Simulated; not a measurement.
**C₂H₈OSi₂: a spread of methods and bases**

Aim: run C₂H₈OSi₂ under a spread of inputs, and see what each costs and gives.

The runs use an electronic-structure code, Gaussian basis; the settings change from run to run.

## Step 1: The relaxed structure

An earlier PBE0-D4 in a triple-zeta def2 set relaxation fixed the geometry.

SMILES `CC1(O)[SiH2][SiH2]1`, 13 atoms, charge 0, spin multiplicity 1.

Atoms are counted from 1 here; the program's logs count them from 0.

Bond lengths: C1–C2 1.510 Å, C1–H6 1.094 Å, C1–H7 1.094 Å, C1–H8 1.096 Å, C2–O3 1.415 Å, C2–Si4 1.917 Å, C2–Si5 1.934 Å, O3–H9 0.963 Å, Si4–Si5 2.259 Å, Si4–H10 1.481 Å, Si4–H11 1.484 Å, Si5–H12 1.483 Å, Si5–H13 1.485 Å. Angles: C2–C1–H6 111.5°, C2–C1–H7 110.6°, C2–C1–H8 111.1°, H6–C1–H7 108.0°, H6–C1–H8 107.2°, H7–C1–H8 108.3°, C1–C2–O3 113.9°, C1–C2–Si4 117.5°, C1–C2–Si5 117.8°, O3–C2–Si4 112.6°, O3–C2–Si5 116.7°, Si4–C2–Si5 71.8°, C2–O3–H9 108.2°, C2–Si4–Si5 54.4°, C2–Si4–H10 116.3°, C2–Si4–H11 115.8°, Si5–Si4–H10 120.4°, Si5–Si4–H11 121.9° and more.

## Step 2: wB97X-V/def2-SVPD

Options: the search for lower states set to full.

File in.yaml:

```yaml
crystal:
  periodic: [false, false, false]
  atoms:
    - {symbol: C, position_ang: [-1.424577, 0.445030, 0.410520]}
    - {symbol: C, position_ang: [-0.123058, -0.306708, 0.264159]}
    - {symbol: O, position_ang: [-0.026503, -1.453932, 1.087599]}
    - {symbol: Si, position_ang: [0.524199, -0.617295, -1.513466]}
    - {symbol: Si, position_ang: [1.492842, 0.727979, 0.020535]}
    - {symbol: H, position_ang: [-1.481287, 1.287932, -0.284605]}
    - {symbol: H, position_ang: [-2.274629, -0.214896, 0.211633]}
    - {symbol: H, position_ang: [-1.534802, 0.851786, 1.422724]}
    - {symbol: H, position_ang: [0.075525, -1.162215, 1.999565]}
    - {symbol: H, position_ang: [1.074888, -1.964742, -1.784051]}
    - {symbol: H, position_ang: [-0.316517, -0.078267, -2.610764]}
    - {symbol: H, position_ang: [2.667159, 0.242998, 0.785291]}
    - {symbol: H, position_ang: [1.367257, 2.207528, 0.005656]}
basis:
  gaussian: {orbitals: def2-SVPD}
hamiltonian: {xc: {name: wB97X-V}}
scf: {lower_state_search: full}
```

Launch:

```sh
dft run in.yaml --threads 4 --pin off --events-out ev --progress --plain --max-ram 10444MiB
```

The log of the run:

```text
Functional definition: wB97X-V
  name "wB97X-V"
  cite "Mardirossian & Head-Gordon, Phys. Chem. Chem. Phys. 16, 9904 (2014) doi:10.1039/C3CP54374A"
  cite "Becke, J. Chem. Phys. 107, 8554 (1997) doi:10.1063/1.475007"
  cite "Vydrov & Van Voorhis, J. Chem. Phys. 133, 244103 (2010) doi:10.1063/1.3521275"
  parameter omega = 0.3/bohr
  parameter cx = 0.167
  parameter cx1 = 0.603
  parameter cx2 = 1.194
  parameter css0 = 0.556
  parameter css1 = -0.257
  parameter cos0 = 1.219
  parameter cos1 = -1.850
  parameter b = 6.0
  parameter c = 0.01
  exchange = spin_sum(e_x_unif_sr(omega)*poly(b97_u_x, 1 - cx, cx1, cx2)) + cx*exact_x_sr(omega) + exact_x_lr(omega)
  correlation = spin_sum(e_c_pw_same_spin*poly(b97_u_same, css0, css1))
      + integral(e_c_pw_opposite_spin*poly(b97_u_opposite, cos0, cos1)) + vv10(b, c)
1509 factors; their error is unknown
659 factors; integrals over basis functions are off by at most 6.6e-6 eV
mean field evaluation 1: about -19989.3173 eV, gradient 4.3e1 eV
mean field evaluation 2: about -19989.8118 eV, gradient 4.4e1 eV
mean field evaluation 4: about -19993.4667 eV, gradient 2.0e0 eV
mean field evaluation 8: about -19993.4881 eV, gradient 3.5e-2 eV
mean field evaluation 16: about -19993.5425 eV, gradient 5.9e-5 eV
mean field -19993.54254853 eV, -734.7491365485 hartree, gradient 2.8e-5 eV, S^2 0.000000; 0 other end points of the search recorded, 0 dependent functions left out
reference -19993.54254604 eV, -734.7491364572 hartree; 28, 28 occupied and 147, 147 virtual orbitals, 1509 factors
Total energy: -19993.54254604 eV, -734.7491364572 hartree
```

Wall time 7.5 s (4 threads of Arm Neoverse V2, shared host); peak memory 0.52 GiB.

## Step 3: HSE06/aug-pcseg-2

Set apart from the defaults: charge -1, multiplicity 2, coordinates scaled by 0.92, finite nuclei, a point charge of -1.00 e beside it, D4 dispersion.

File in.yaml:

```yaml
crystal:
  periodic: [false, false, false]
  atoms:
    - {symbol: C, position_ang: [-1.310611, 0.409427, 0.377679]}
    - {symbol: C, position_ang: [-0.113213, -0.282171, 0.243027]}
    - {symbol: O, position_ang: [-0.024383, -1.337618, 1.000591]}
    - {symbol: Si, position_ang: [0.482264, -0.567911, -1.392388]}
    - {symbol: Si, position_ang: [1.373415, 0.669741, 0.018892]}
    - {symbol: H, position_ang: [-1.362784, 1.184898, -0.261837]}
    - {symbol: H, position_ang: [-2.092658, -0.197704, 0.194702]}
    - {symbol: H, position_ang: [-1.412018, 0.783643, 1.308906]}
    - {symbol: H, position_ang: [0.069483, -1.069238, 1.839600]}
    - {symbol: H, position_ang: [0.988897, -1.807562, -1.641327]}
    - {symbol: H, position_ang: [-0.291196, -0.072006, -2.401903]}
    - {symbol: H, position_ang: [2.453787, 0.223558, 0.722468]}
    - {symbol: H, position_ang: [1.257876, 2.030926, 0.005204]}
basis:
  gaussian: {orbitals: aug-pcseg-2, nuclear_model: gaussian, point_charges: [{charge: -1.00, position_ang: [6.143, 0.814, -0.782]}]}
total_charge: -1
magnetization: {spin_polarized: true, initial_magnetization: 1}
hamiltonian: {xc: {name: HSE06}, dispersion: d4}
output: {forces: true}
```

The command is unchanged.

The log of the run:

```text
Functional definition: HSE06
  name "HSE06"
  cite "Heyd, Scuseria & Ernzerhof, J. Chem. Phys. 118, 8207 (2003) doi:10.1063/1.1564060"
  cite "Krukau, Vydrov, Izmaylov & Scuseria, J. Chem. Phys. 125, 224106 (2006) doi:10.1063/1.2404663"
  cite "Heyd & Scuseria, J. Chem. Phys. 120, 7274 (2004) doi:10.1063/1.1668634"
  cite "Ernzerhof & Perdew, J. Chem. Phys. 109, 3313 (1998) doi:10.1063/1.476928"
  cite "Perdew, Burke & Ernzerhof, Phys. Rev. Lett. 77, 3865 (1996) doi:10.1103/PhysRevLett.77.3865"
  parent pbe
  parameter a = 0.25
  parameter omega = 0.11/bohr
  # The whole range is PBE's own exchange, as in plane waves. The composition of these papers is wPBEh.
  exchange = pbe_x - a*pbe_x_sr(omega) + a*exact_x_sr(omega)
  correlation = pbe_c
1779 factors; their error is unknown
204 factors; integrals over basis functions are off by at most 1.9e-6 eV
mean field evaluation 1: about -19979.1632 eV, gradient 4.4e1 eV
mean field evaluation 2: about -19867.9365 eV, gradient 1.2e2 eV
mean field evaluation 4: about -19990.3017 eV, gradient 1.1e1 eV
mean field evaluation 8: about -19991.0057 eV, gradient 2.9e-1 eV
mean field evaluation 16: about -19991.0677 eV, gradient 1.0e-2 eV
mean field evaluation 32: about -19991.0677 eV, gradient 6.7e-5 eV
mean field evaluation 64: about -19991.0492 eV, gradient 3.7e-1 eV
a density is far from that of the atoms, so the factors are made again for it
2674 factors; integrals over basis functions are off by at most 1.1e-3 eV
217 factors; integrals over basis functions are off by at most 1.8e-6 eV
mean field -19991.06861103 eV, -734.6582210225 hartree, gradient 1.6e-5 eV, S^2 0.750022; 0 other end points of the search recorded, 0 dependent functions left out
the calculation of the forces begins
reference -19991.06867444 eV, -734.6582233527 hartree; 29, 28 occupied and 393, 394 virtual orbitals, 2674 factors
Total energy: -19991.38279903 eV, -734.6697672183 hartree
Atom 0 at    -1.310611     0.409427     0.377679 Å, force    -0.741665     0.568723    -0.063060 eV/Å
Atom 1 at    -0.113213    -0.282171     0.243027 Å, force     0.305840     0.912490    -0.852706 eV/Å
Atom 2 at    -0.024383    -1.337618     1.000591 Å, force    -0.048253    -6.128362    -0.829054 eV/Å
Atom 3 at     0.482264    -0.567911    -1.392388 Å, force     0.487242    -0.514964    -2.555787 eV/Å
Atom 4 at     1.373415     0.669741     0.018892 Å, force     2.206668     1.611656     0.077228 eV/Å
Atom 5 at    -1.362784     1.184898    -0.261837 Å, force    -0.472088     2.975232    -2.307380 eV/Å
Atom 6 at    -2.092658    -0.197704     0.194702 Å, force    -3.068986    -2.159782    -0.660383 eV/Å
Atom 7 at    -1.412018     0.783643     1.308906 Å, force    -0.511458     1.450439     3.455558 eV/Å
Atom 8 at     0.069483    -1.069238     1.839600 Å, force     0.510904     1.074389     4.984169 eV/Å
Atom 9 at     0.988897    -1.807562    -1.641327 Å, force     1.020018    -2.618478    -0.535729 eV/Å
Atom 10 at    -0.291196    -0.072006    -2.401903 Å, force    -1.630018     0.981000    -2.112831 eV/Å
Atom 11 at     2.453787     0.223558     0.722468 Å, force     2.180517    -0.974007     1.437258 eV/Å
Atom 12 at     1.257876     2.030926     0.005204 Å, force    -0.313266     2.797136    -0.043513 eV/Å
Dipole moment:     3.695990     0.125835    -0.474112 e Å
```

Wall time 2.8 min (4 threads of Arm Neoverse V2, shared host); peak memory 3.8 GiB.

Largest force 6.184 eV/Å, ⟨S²⟩ 0.750.

## Step 4: wPBEh/cc-pVTZ-DK

Set apart from the defaults: relativity set to none.

File in.yaml:

```yaml
crystal:
  periodic: [false, false, false]
  atoms:
    - {symbol: C, position_ang: [-1.424577, 0.445030, 0.410520]}
    - {symbol: C, position_ang: [-0.123058, -0.306708, 0.264159]}
    - {symbol: O, position_ang: [-0.026503, -1.453932, 1.087599]}
    - {symbol: Si, position_ang: [0.524199, -0.617295, -1.513466]}
    - {symbol: Si, position_ang: [1.492842, 0.727979, 0.020535]}
    - {symbol: H, position_ang: [-1.481287, 1.287932, -0.284605]}
    - {symbol: H, position_ang: [-2.274629, -0.214896, 0.211633]}
    - {symbol: H, position_ang: [-1.534802, 0.851786, 1.422724]}
    - {symbol: H, position_ang: [0.075525, -1.162215, 1.999565]}
    - {symbol: H, position_ang: [1.074888, -1.964742, -1.784051]}
    - {symbol: H, position_ang: [-0.316517, -0.078267, -2.610764]}
    - {symbol: H, position_ang: [2.667159, 0.242998, 0.785291]}
    - {symbol: H, position_ang: [1.367257, 2.207528, 0.005656]}
basis:
  gaussian: {orbitals: cc-pVTZ-DK}
hamiltonian: {xc: {name: wPBEh}, pseudopotentials: {relativity: none}}
```

Same command.

The log of the run:

```text
Functional definition: wPBEh
  name "wPBEh"
  cite "Heyd, Scuseria & Ernzerhof, J. Chem. Phys. 118, 8207 (2003) doi:10.1063/1.1564060"
  cite "Krukau, Vydrov, Izmaylov & Scuseria, J. Chem. Phys. 125, 224106 (2006) doi:10.1063/1.2404663"
  cite "Heyd & Scuseria, J. Chem. Phys. 120, 7274 (2004) doi:10.1063/1.1668634"
  cite "Ernzerhof & Perdew, J. Chem. Phys. 109, 3313 (1998) doi:10.1063/1.476928"
  cite "Perdew, Burke & Ernzerhof, Phys. Rev. Lett. 77, 3865 (1996) doi:10.1103/PhysRevLett.77.3865"
  parent pbe
  parameter a = 0.25
  parameter omega = 0.11/bohr
  exchange = wpbe_x - a*pbe_x_sr(omega) + a*exact_x_sr(omega)
  correlation = pbe_c
1565 factors; their error is unknown
134 factors; integrals over basis functions are off by at most 4.4e-7 eV
mean field evaluation 1: about -19980.8356 eV, gradient 6.3e1 eV
mean field evaluation 2: about -19963.8907 eV, gradient 1.0e2 eV
mean field evaluation 4: about -19989.4999 eV, gradient 6.3e0 eV
mean field evaluation 8: about -19989.5931 eV, gradient 4.7e-2 eV
mean field evaluation 16: about -19989.6421 eV, gradient 1.3e-4 eV
mean field -19989.64212162 eV, -734.6057985035 hartree, gradient 2.7e-5 eV, S^2 0.000000; 0 other end points of the search recorded, 0 dependent functions left out
reference -19989.64216844 eV, -734.6058002239 hartree; 28, 28 occupied and 242, 242 virtual orbitals, 1565 factors
WARN: the results are in doubt because the basis set is contracted for relativity, which is off
Total energy: -19989.64216844 eV, -734.6058002239 hartree
In doubt: the basis set is contracted for relativity, which is off
```

Run time: 3.1 s. Hardware: 4 threads of Arm Neoverse V2, shared host; peak memory 0.65 GiB.

## Step 5: B97M-V/aug-pcseg-2

Changes to in.yaml since step 4:

```diff
@@ -17,3 +17,3 @@
 basis:
-  gaussian: {orbitals: cc-pVTZ-DK}
-hamiltonian: {xc: {name: wPBEh}, pseudopotentials: {relativity: none}}
+  gaussian: {orbitals: aug-pcseg-2}
+hamiltonian: {xc: {name: B97M-V}}
```

Launched as before.

The log of the run:

```text
Functional definition: B97M-V
  name "B97M-V"
  cite "Mardirossian & Head-Gordon, J. Chem. Phys. 142, 074111 (2015) doi:10.1063/1.4907719"
  cite "Becke, J. Chem. Phys. 107, 8554 (1997) doi:10.1063/1.475007"
  cite "Vydrov & Van Voorhis, J. Chem. Phys. 133, 244103 (2010) doi:10.1063/1.3521275"
  # Of w^i u^j: cxij and so on, Table III.
  parameter cx00 = 1.000
  parameter cx01 = 1.308
  parameter cx02 = 1.901
  parameter cx10 = 0.416
  parameter cx11 = 3.070
  parameter css00 = 1.000
  parameter css02 = -1.855
  parameter css10 = -5.668
  parameter css32 = -20.497
  parameter css42 = -20.364
  parameter cos00 = 1.000
  parameter cos01 = 1.573
  parameter cos03 = -6.298
  parameter cos10 = 2.535
  parameter cos32 = -6.427
  parameter b = 6.0
  parameter c = 0.01
  gx(w, u) = cx00 + cx01*u + cx02*u^2 + (cx10 + cx11*u)*w
  gss(w, u) = css00 + css02*u^2 + css10*w + (css32*w^3 + css42*w^4)*u^2
  gos(w, u) = cos00 + cos01*u + cos03*u^3 + cos10*w + cos32*w^3*u^2
  exchange = spin_sum(e_x_unif_s*gx(b97_w, b97_u_x))
  correlation = spin_sum(e_c_pw_mod_same_spin*gss(b97_w, b97_u_same))
      + integral(e_c_pw_mod_opposite_spin*gos(b97_w_opposite, b97_u_opposite)) + vv10(b, c)
1759 factors; their error is unknown
mean field evaluation 1: about -19989.9272 eV, gradient 7.2e1 eV
mean field evaluation 2: about -19892.9720 eV, gradient 1.8e2 eV
mean field evaluation 4: about -20002.1067 eV, gradient 1.5e1 eV
mean field evaluation 8: about -20002.5910 eV, gradient 1.6e-1 eV
mean field evaluation 16: about -20002.5472 eV, gradient 4.8e-4 eV
mean field -20002.54719113 eV, -735.0800510606 hartree, gradient 4.3e-5 eV, S^2 0.000000; 0 other end points of the search recorded, 0 dependent functions left out
reference -20002.54732068 eV, -735.0800558215 hartree; 28, 28 occupied and 394, 394 virtual orbitals, 1759 factors
Total energy: -20002.54732068 eV, -735.0800558215 hartree
```

Wall time 23 s (4 threads of Arm Neoverse V2, shared host); peak memory 1 GiB.

## Step 6: PBE0-DH/def2-mTZVP

Set apart from the defaults: high accuracy.

Changes to in.yaml since step 5:

```diff
@@ -17,3 +17,5 @@
 basis:
-  gaussian: {orbitals: aug-pcseg-2}
-hamiltonian: {xc: {name: B97M-V}}
+  gaussian: {orbitals: def2-mTZVP}
+hamiltonian: {xc: {name: PBE0-DH}}
+accuracy: high
+output: {forces: true}
```

Launched as before.

The log of the run:

```text
Functional definition: PBE0-DH
  name "PBE0-DH"
  cite "Brémond & Adamo, J. Chem. Phys. 135, 024106 (2011) doi:10.1063/1.3604569"
  cite "Perdew, Burke & Ernzerhof, Phys. Rev. Lett. 77, 3865 (1996) doi:10.1103/PhysRevLett.77.3865"
  parameter a = 1/2
  parameter c = 1/8
  exchange = (1 - a)*pbe_x + a*exact_x
  correlation = (1 - c)*pbe_c + c*(mp2_os + mp2_ss)
2735 factors; integrals over basis functions are off by at most 3.8e-9 eV
mean field evaluation 1: about -19984.5339 eV, gradient 5.1e1 eV
mean field evaluation 2: about -19984.6147 eV, gradient 5.1e1 eV
mean field evaluation 4: about -19990.2280 eV, gradient 5.7e0 eV
mean field evaluation 8: about -19990.3027 eV, gradient 3.7e-1 eV
mean field evaluation 16: about -19990.3030 eV, gradient 1.0e-4 eV
mean field -19990.30297267 eV, -734.6300843317 hartree, gradient 1.8e-8 eV, S^2 0.000000; 0 other end points of the search recorded, 0 dependent functions left out
13 core orbitals not correlated: weight in the atoms' cores, before any rotation towards them, 1.000 or more for the frozen orbitals, at most 0.000 for the correlated occupied ones
reference -19990.30297503 eV, -734.6300844184 hartree; 15, 15 occupied and 102, 102 virtual orbitals, 2735 factors
second order -22.01245713 eV of doubles, -0.00000000 eV of singles
the calculation of the forces begins
Total energy: -19993.05453217 eV, -734.7312022782 hartree
Atom 0 at    -1.424577     0.445030     0.410520 Å, force    -0.035966     0.005049     0.018472 eV/Å
Atom 1 at    -0.123058    -0.306708     0.264159 Å, force    -0.008202     0.065779    -0.032816 eV/Å
Atom 2 at    -0.026503    -1.453932     1.087599 Å, force    -0.021429     0.041305     0.028315 eV/Å
Atom 3 at     0.524199    -0.617295    -1.513466 Å, force    -0.050264    -0.060443    -0.021599 eV/Å
Atom 4 at     1.492842     0.727979     0.020535 Å, force     0.011953     0.016527     0.078488 eV/Å
Atom 5 at    -1.481287     1.287932    -0.284605 Å, force     0.005217    -0.094377     0.074120 eV/Å
Atom 6 at    -2.274629    -0.214896     0.211633 Å, force     0.110781     0.077746     0.032458 eV/Å
Atom 7 at    -1.534802     0.851786     1.422724 Å, force     0.009887    -0.053562    -0.121401 eV/Å
Atom 8 at     0.075525    -1.162215     1.999565 Å, force    -0.001028    -0.007641    -0.058113 eV/Å
Atom 9 at     1.074888    -1.964742    -1.784051 Å, force    -0.018282     0.067518     0.008962 eV/Å
Atom 10 at    -0.316517    -0.078267    -2.610764 Å, force     0.044796    -0.015910     0.045907 eV/Å
Atom 11 at     2.667159     0.242998     0.785291 Å, force    -0.048787     0.024629    -0.043577 eV/Å
Atom 12 at     1.367257     2.207528     0.005656 Å, force     0.001324    -0.066622    -0.009217 eV/Å
Dipole moment:    -0.047539     0.256899     0.125482 e Å
```

Run time: 17 s. Hardware: 4 threads of Arm Neoverse V2, shared host; peak memory 0.68 GiB.

Largest force 0.139 eV/Å, dipole 1.39 D.

## Step 7: r2SCAN50/pcseg-2

This run has D3(BJ) with three-body dispersion.

Changes to in.yaml since step 6:

```diff
@@ -17,5 +17,4 @@
 basis:
-  gaussian: {orbitals: def2-mTZVP}
-hamiltonian: {xc: {name: PBE0-DH}}
-accuracy: high
+  gaussian: {orbitals: pcseg-2}
+hamiltonian: {xc: {name: r2SCAN50}, dispersion: d3bjatm}
 output: {forces: true}
```

Launched as before.

The log of the run:

```text
Functional definition: r2SCAN50
  name "r2SCAN50"
  cite "Bursch, Neugebauer, Ehlert & Grimme, J. Chem. Phys. 156, 134105 (2022) doi:10.1063/5.0086040"
  cite "Furness, Kaplan, Ning, Perdew & Sun, J. Phys. Chem. Lett. 11, 8208 (2020) doi:10.1021/acs.jpclett.0c02405"
  cite "Furness, Kaplan, Ning, Perdew & Sun, J. Phys. Chem. Lett. 11, 9248 (2020) doi:10.1021/acs.jpclett.0c03077"
  parent r2scan
  parameter a = 0.5
  parameter k0 = 0.174
  parameter k1 = 0.065
  parameter a1 = 4.9479
  exchange = (1 - a)*r2scan_x(k0 = k0, k1 = k1, a1 = a1) + a*exact_x
  correlation = r2scan_c
1582 factors; their error is unknown
mean field evaluation 1: about -19995.6340 eV, gradient 5.2e1 eV
mean field evaluation 2: about -19994.7678 eV, gradient 5.6e1 eV
mean field evaluation 4: about -20001.8078 eV, gradient 2.3e0 eV
mean field evaluation 8: about -20001.8216 eV, gradient 1.0e-1 eV
mean field evaluation 16: about -20002.0173 eV, gradient 4.3e-4 eV
mean field -20002.01731647 eV, -735.0605785261 hartree, gradient 7.9e-6 eV, S^2 0.000000; 0 other end points of the search recorded, 0 dependent functions left out
the calculation of the forces begins
reference -20002.01732853 eV, -735.0605789693 hartree; 28, 28 occupied and 242, 242 virtual orbitals, 1582 factors
Total energy: -20002.13764036 eV, -735.0650003473 hartree
Atom 0 at    -1.424577     0.445030     0.410520 Å, force    -0.099211     0.030488     0.036688 eV/Å
Atom 1 at    -0.123058    -0.306708     0.264159 Å, force     0.121288    -0.138241    -0.014659 eV/Å
Atom 2 at    -0.026503    -1.453932     1.087599 Å, force     0.030752     0.685575     0.490242 eV/Å
Atom 3 at     0.524199    -0.617295    -1.513466 Å, force    -0.078821    -0.007502     0.115759 eV/Å
Atom 4 at     1.492842     0.727979     0.020535 Å, force    -0.097451    -0.075426     0.044952 eV/Å
Atom 5 at    -1.481287     1.287932    -0.284605 Å, force     0.041113    -0.274604     0.212608 eV/Å
Atom 6 at    -2.274629    -0.214896     0.211633 Å, force     0.279864     0.209161     0.069004 eV/Å
Atom 7 at    -1.534802     0.851786     1.422724 Å, force     0.033058    -0.138249    -0.321539 eV/Å
Atom 8 at     0.075525    -1.162215     1.999565 Å, force    -0.090121    -0.264142    -0.749858 eV/Å
Atom 9 at     1.074888    -1.964742    -1.784051 Å, force    -0.089818     0.224765     0.048324 eV/Å
Atom 10 at    -0.316517    -0.078267    -2.610764 Å, force     0.135586    -0.085055     0.179843 eV/Å
Atom 11 at     2.667159     0.242998     0.785291 Å, force    -0.190943     0.080453    -0.122564 eV/Å
Atom 12 at     1.367257     2.207528     0.005656 Å, force     0.004703    -0.247223     0.011200 eV/Å
Dipole moment:    -0.035748     0.269072     0.121904 e Å
```

Wall time 7.5 s (4 threads of Arm Neoverse V2, shared host); peak memory 0.88 GiB.

Largest force 0.843 eV/Å, dipole 1.43 D.

## Step 8: r2SCANh/def2-TZVPD

This run has atoms shaken by 0.03 Å, high accuracy.

File in.yaml:

```yaml
crystal:
  periodic: [false, false, false]
  atoms:
    - {symbol: C, position_ang: [-1.438195, 0.460374, 0.413457]}
    - {symbol: C, position_ang: [-0.058894, -0.328688, 0.224002]}
    - {symbol: O, position_ang: [-0.077347, -1.447754, 1.099258]}
    - {symbol: Si, position_ang: [0.497997, -0.608121, -1.490376]}
    - {symbol: Si, position_ang: [1.507345, 0.690172, 0.054374]}
    - {symbol: H, position_ang: [-1.481046, 1.295839, -0.298174]}
    - {symbol: H, position_ang: [-2.272133, -0.230633, 0.174384]}
    - {symbol: H, position_ang: [-1.607603, 0.886980, 1.443282]}
    - {symbol: H, position_ang: [0.037105, -1.193349, 2.005863]}
    - {symbol: H, position_ang: [1.060209, -1.965943, -1.780436]}
    - {symbol: H, position_ang: [-0.329037, -0.048129, -2.553536]}
    - {symbol: H, position_ang: [2.697812, 0.333499, 0.800683]}
    - {symbol: H, position_ang: [1.389765, 2.212749, 0.001843]}
basis:
  gaussian: {orbitals: def2-TZVPD}
hamiltonian: {xc: {name: r2SCANh}}
accuracy: high
```

Same command.

The log of the run:

```text
Functional definition: r2SCANh
  name "r2SCANh"
  cite "Bursch, Neugebauer, Ehlert & Grimme, J. Chem. Phys. 156, 134105 (2022) doi:10.1063/5.0086040"
  cite "Furness, Kaplan, Ning, Perdew & Sun, J. Phys. Chem. Lett. 11, 8208 (2020) doi:10.1021/acs.jpclett.0c02405"
  cite "Furness, Kaplan, Ning, Perdew & Sun, J. Phys. Chem. Lett. 11, 9248 (2020) doi:10.1021/acs.jpclett.0c03077"
  parent r2scan
  parameter a = 0.1
  parameter k0 = 0.174
  parameter k1 = 0.065
  parameter a1 = 4.9479
  exchange = (1 - a)*r2scan_x(k0 = k0, k1 = k1, a1 = a1) + a*exact_x
  correlation = r2scan_c
4587 factors; integrals over basis functions are off by at most 4.0e-9 eV
mean field evaluation 1: about -19993.3225 eV, gradient 6.5e1 eV
mean field evaluation 2: about -19971.8636 eV, gradient 1.1e2 eV
mean field evaluation 4: about -20002.5441 eV, gradient 8.1e0 eV
mean field evaluation 8: about -20002.7523 eV, gradient 7.4e-1 eV
mean field evaluation 16: about -20002.7533 eV, gradient 1.8e-4 eV
mean field -20002.75332231 eV, -735.0876262417 hartree, gradient 3.2e-8 eV, S^2 0.000000; 0 other end points of the search recorded, 0 dependent functions left out
reference -20002.75332371 eV, -735.0876262932 hartree; 28, 28 occupied and 244, 244 virtual orbitals, 4587 factors
Total energy: -20002.75332371 eV, -735.0876262932 hartree
```

Run time: 28 s. Hardware: 4 threads of Arm Neoverse V2, shared host; peak memory 2.5 GiB.

(Continued in part 2 of 2.)
